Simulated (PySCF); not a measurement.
# NBrO (nitrosyl bromide) at 6 levels

Aim: a comparison of 6 runs (HF/3-21G, B3LYP/6-31G*, BHLYP/def2-TZVP, BLYP/def2-TZVP, M06-L/def2-TZVP, wB97X/def2-TZVP) of NBrO (nitrosyl bromide). Input form: a Python script.

The results are computed with PySCF 2.14.0.

1 further run of the same task is left out (set aside as unsound or not needed).

**1. The molecule**

The species is NBrO (3 atoms), meant as a singlet with charge 0. As SMILES, `O=NBr`. The shape is that of a GFN2-xTB optimisation.

Bond lengths: O1–N2 1.157 Å, N2–Br3 1.983 Å. Angles: O1–N2–Br3 116.9°.

**2. The energy at HF/3-21G (run 1)**

Input file input.py:

```python
from pyscf import gto, scf

mol = gto.Mole()
mol.atom = '''
O        0.940720      -0.638530       0.448830
N       -0.074760      -0.582070      -0.103500
Br      -0.865960       1.220600      -0.345330
'''
mol.max_memory = 1860
mol.spin = 0
mol.basis = '3-21g'
mol.verbose = 3
mol.build()

mf = scf.RHF(mol)
mf.conv_tol = 1e-10
mf.kernel()
if not mf.converged:
    mf = mf.newton().run(mf.mo_coeff, mf.mo_occ)

e_final = mf.e_tot
print('Final energy', e_final)
```

The run is started by

```sh
OMP_NUM_THREADS=1 python input.py
```

What it wrote:

```text
converged SCF energy = -2688.50516602371
Final energy -2688.5051660237064
```

It took 0.6 s on 1 thread of Arm Neoverse V2, shared host; peak memory 0.1 GiB.

**3. A single-point energy at B3LYP/6-31G(d) (spherical functions) (run 2)**

Input file calc.py:

```python
from pyscf import gto, dft

molecule = gto.Mole()
molecule.atom = '''
O      0.940720    -0.638530     0.448830
N     -0.074760    -0.582070    -0.103500
Br    -0.865960     1.220600    -0.345330
'''
molecule.charge = 0
molecule.verbose = 3
molecule.max_memory = 1860
molecule.basis = '6-31g*'
molecule.build()

mf = dft.RKS(molecule, xc='b3lyp')
mf.grids.level = 5
mf.conv_tol = 1e-10
mf.kernel()
if not mf.converged:
    mf = mf.newton().run(mf.mo_coeff, mf.mo_occ)

energy = mf.e_tot
print('E(%s) = %.9f' % ('B3LYP', energy))
```

The run is started by

```sh
OMP_NUM_THREADS=1 python calc.py
```

What it wrote:

```text
converged SCF energy = -2703.76247986047
E(B3LYP) = -2703.762479860
```

It took 6.9 s on 1 thread of Arm Neoverse V2, shared host; peak memory 0.32 GiB.

Runs 3 to 5 aren't shown in full; the table further down has their settings and results.

**4. The energy at wB97X/def2-TZVP (run 6)**

Input file run.py:

```python
from pyscf import gto, dft

mol = gto.M(
    atom='''
O      1.777703    -1.206647     0.848166
N     -0.141276    -1.099953    -0.195587
Br    -1.636427     2.306600    -0.652579
''',
    charge=0,
    unit='bohr',
    verbose=4,
    basis='def2-tzvp',
    max_memory=1860,
)

mf = dft.RKS(mol, xc='wb97x')
mf.conv_tol = 1e-10
mf.grids.level = 5
mf.kernel()
if not mf.converged:
    mf = mf.newton().run(mf.mo_coeff, mf.mo_occ)

etot = mf.e_tot
print('Final energy', etot)
```

The run is started by

```sh
OMP_NUM_THREADS=1 python run.py
```

What it wrote:

```text
PySCF version 2.14.0

[INPUT] num. atoms = 3
[INPUT] num. electrons = 50
[INPUT] charge = 0
[INPUT] spin (= nelec alpha-beta = 2S) = 0
[INPUT] symmetry False subgroup None
[INPUT] Mole.unit = bohr
[INPUT] Symbol           X                Y                Z      unit          X                Y                Z       unit  Magmom
[INPUT]  1 O      0.940719915384  -0.638530094025   0.448830118277 AA    1.777703000000  -1.206647000000   0.848166000000 Bohr   0.0
[INPUT]  2 N     -0.074760039650  -0.582070060683  -0.103500183152 AA   -0.141276000000  -1.099953000000  -0.195587000000 Bohr   0.0
[INPUT]  3 Br    -0.865959875734   1.220600154708  -0.345329935125 AA   -1.636427000000   2.306600000000  -0.652579000000 Bohr   0.0

nuclear repulsion = 145.618829305422
number of shells = 38
number of NR pGTOs = 195
number of NR cGTOs = 110
basis = def2-tzvp
ecp = {}

******** <class 'pyscf.dft.rks.RKS'> ********
method = RKS
initial guess = minao
damping factor = 0
level_shift factor = 0
DIIS = <class 'pyscf.scf.diis.CDIIS'>
diis_start_cycle = 1
diis_space = 8
diis_damp = 0
SCF conv_tol = 1e-10
SCF conv_tol_grad = None
SCF max_cycles = 50
direct_scf = True
direct_scf_tol = 1e-13
XC library pyscf.dft.libxc version 7.0.0
    S. Lehtola, C. Steigemann, M. J.T. Oliveira, and M. A.L. Marques.,  SoftwareX 7, 1–5 (2018)
XC functionals = wb97x
radial grids:
    Treutler-Ahlrichs [JCP 102, 346 (1995); DOI:10.1063/1.469408] (M4) radial grids

becke partition: Becke, JCP 88, 2547 (1988); DOI:10.1063/1.454033
pruning grids: <function nwchem_prune>
grids dens level: 5
symmetrized grids: False
atomic radii adjust function: <function treutler_atomic_radii_adjust>
small_rho_cutoff = 0
Set gradient conv threshold to 1e-05
Initial guess from minao.
tot grids = 129832
init E= -2703.26096101892
  HOMO = -0.277048785593593  LUMO = -0.110159663336532  gap/eV = 4.54128
cycle= 1 E= -2703.94118859386  delta_E= -0.68  |g|= 0.836  |ddm|=  1.8
  HOMO = -0.382891204053442  LUMO = -0.171786292253479  gap/eV = 5.74446
cycle= 2 E= -2703.7948142105  delta_E= 0.146  |g|= 1.31  |ddm|= 1.01
  HOMO = -0.384793378652481  LUMO = -0.0723781209340117  gap/eV = 8.50125
cycle= 3 E= -2704.08805191744  delta_E= -0.293  |g|= 0.118  |ddm|= 0.556
  HOMO = -0.376220245871172  LUMO = -0.0412602865588383  gap/eV = 9.11472
cycle= 4 E= -2704.08974140832  delta_E= -0.00169  |g|= 0.066  |ddm|= 0.103
  HOMO = -0.380115723935053  LUMO = -0.0477580338087904  gap/eV = 9.04391
cycle= 5 E= -2704.09061312804  delta_E= -0.000872  |g|= 0.0226  |ddm|= 0.0547
  HOMO = -0.379871121664174  LUMO = -0.0437731057335924  gap/eV = 9.14569
cycle= 6 E= -2704.09077846697  delta_E= -0.000165  |g|= 0.00618  |ddm|= 0.0232
  HOMO = -0.379697462773896  LUMO = -0.0427188971747441  gap/eV = 9.16965
cycle= 7 E= -2704.09083862553  delta_E= -6.02e-05  |g|= 0.00262  |ddm|= 0.02
  HOMO = -0.379880730218573  LUMO = -0.0424189313444359  gap/eV = 9.18280
cycle= 8 E= -2704.09085492871  delta_E= -1.63e-05  |g|= 0.000689  |ddm|= 0.0131
  HOMO = -0.379888169688263  LUMO = -0.042269138243519  gap/eV = 9.18708
cycle= 9 E= -2704.09085600611  delta_E= -1.08e-06  |g|= 0.000189  |ddm|= 0.00335
  HOMO = -0.379886051526832  LUMO = -0.0422590110232264  gap/eV = 9.18730
cycle= 10 E= -2704.09085604998  delta_E= -4.39e-08  |g|= 5.67e-05  |ddm|= 0.000644
  HOMO = -0.379891021387792  LUMO = -0.0422624458742717  gap/eV = 9.18734
cycle= 11 E= -2704.09085605352  delta_E= -3.54e-09  |g|= 2.21e-05  |ddm|= 0.000189
  HOMO = -0.379890259249426  LUMO = -0.0422602553599276  gap/eV = 9.18738
cycle= 12 E= -2704.09085605377  delta_E= -2.55e-10  |g|= 6.3e-06  |ddm|= 4.48e-05
  HOMO = -0.379890595984755  LUMO = -0.042261721033455  gap/eV = 9.18735
cycle= 13 E= -2704.09085605379  delta_E= -1.32e-11  |g|= 1.42e-06  |ddm|= 8.89e-06
  HOMO = -0.379890408958675  LUMO = -0.0422613001987457  gap/eV = 9.18736
Extra cycle  E= -2704.09085605379  delta_E= -9.09e-13  |g|= 1.21e-06  |ddm|= 2.91e-06
converged SCF energy = -2704.09085605379
Final energy -2704.090856053788
```

Run time: 29 s. Hardware: 1 thread of Arm Neoverse V2, shared host; peak memory 0.57 GiB.

**5. The series**

| run | level | integration grid | energy (Eh) | dipole moment (D) | HOMO energy (eV) | LUMO energy (eV) | wall time |
| --- | --- | --- | --- | --- | --- | --- | --- |
| 1 | HF/3-21G | – | -2688.505166 | 0.28 | -10.92 | 1.62 | 0.6 s |
| 2 | B3LYP/6-31G* (spherical functions) | 5 | -2703.762480 | 0.88 | -7.78 | -3.69 | 6.9 s |
| 3 | BHLYP/def2-TZVP | 5 | -2704.010478 | 0.69 | -9.35 | -2.23 | 15 s |
| 4 | BLYP/def2-TZVP | 5 | -2704.136522 | 0.67 | -6.69 | -4.55 | 14 s |
| 5 | M06-L/def2-TZVP | 5 | -2704.000228 | 0.79 | -6.84 | -4.37 | 26 s |
| 6 | wB97X/def2-TZVP | 5 | -2704.090856 | 0.80 | -10.34 | -1.15 | 29 s |

**6. Results**

```
            quantity           value
 run 6: total energy  -2704.09086 Eh
run 6: dipole moment          0.80 D
  run 6: HOMO energy       -10.34 eV
  run 6: LUMO energy        -1.15 eV
run 6: HOMO–LUMO gap         9.19 eV
```

**Reading.** The dipole moment (its size) runs from 0.28 D (HF/3-21G) to 0.88 D (B3LYP/6-31G*). The two ends differ in method and basis. The HOMO–LUMO gap runs from 2.14 eV (BLYP/def2-TZVP) to 12.54 eV (HF/3-21G). Totals of different functionals can't be ranked against each other. All runs together took 91 s, the longest 29 s.
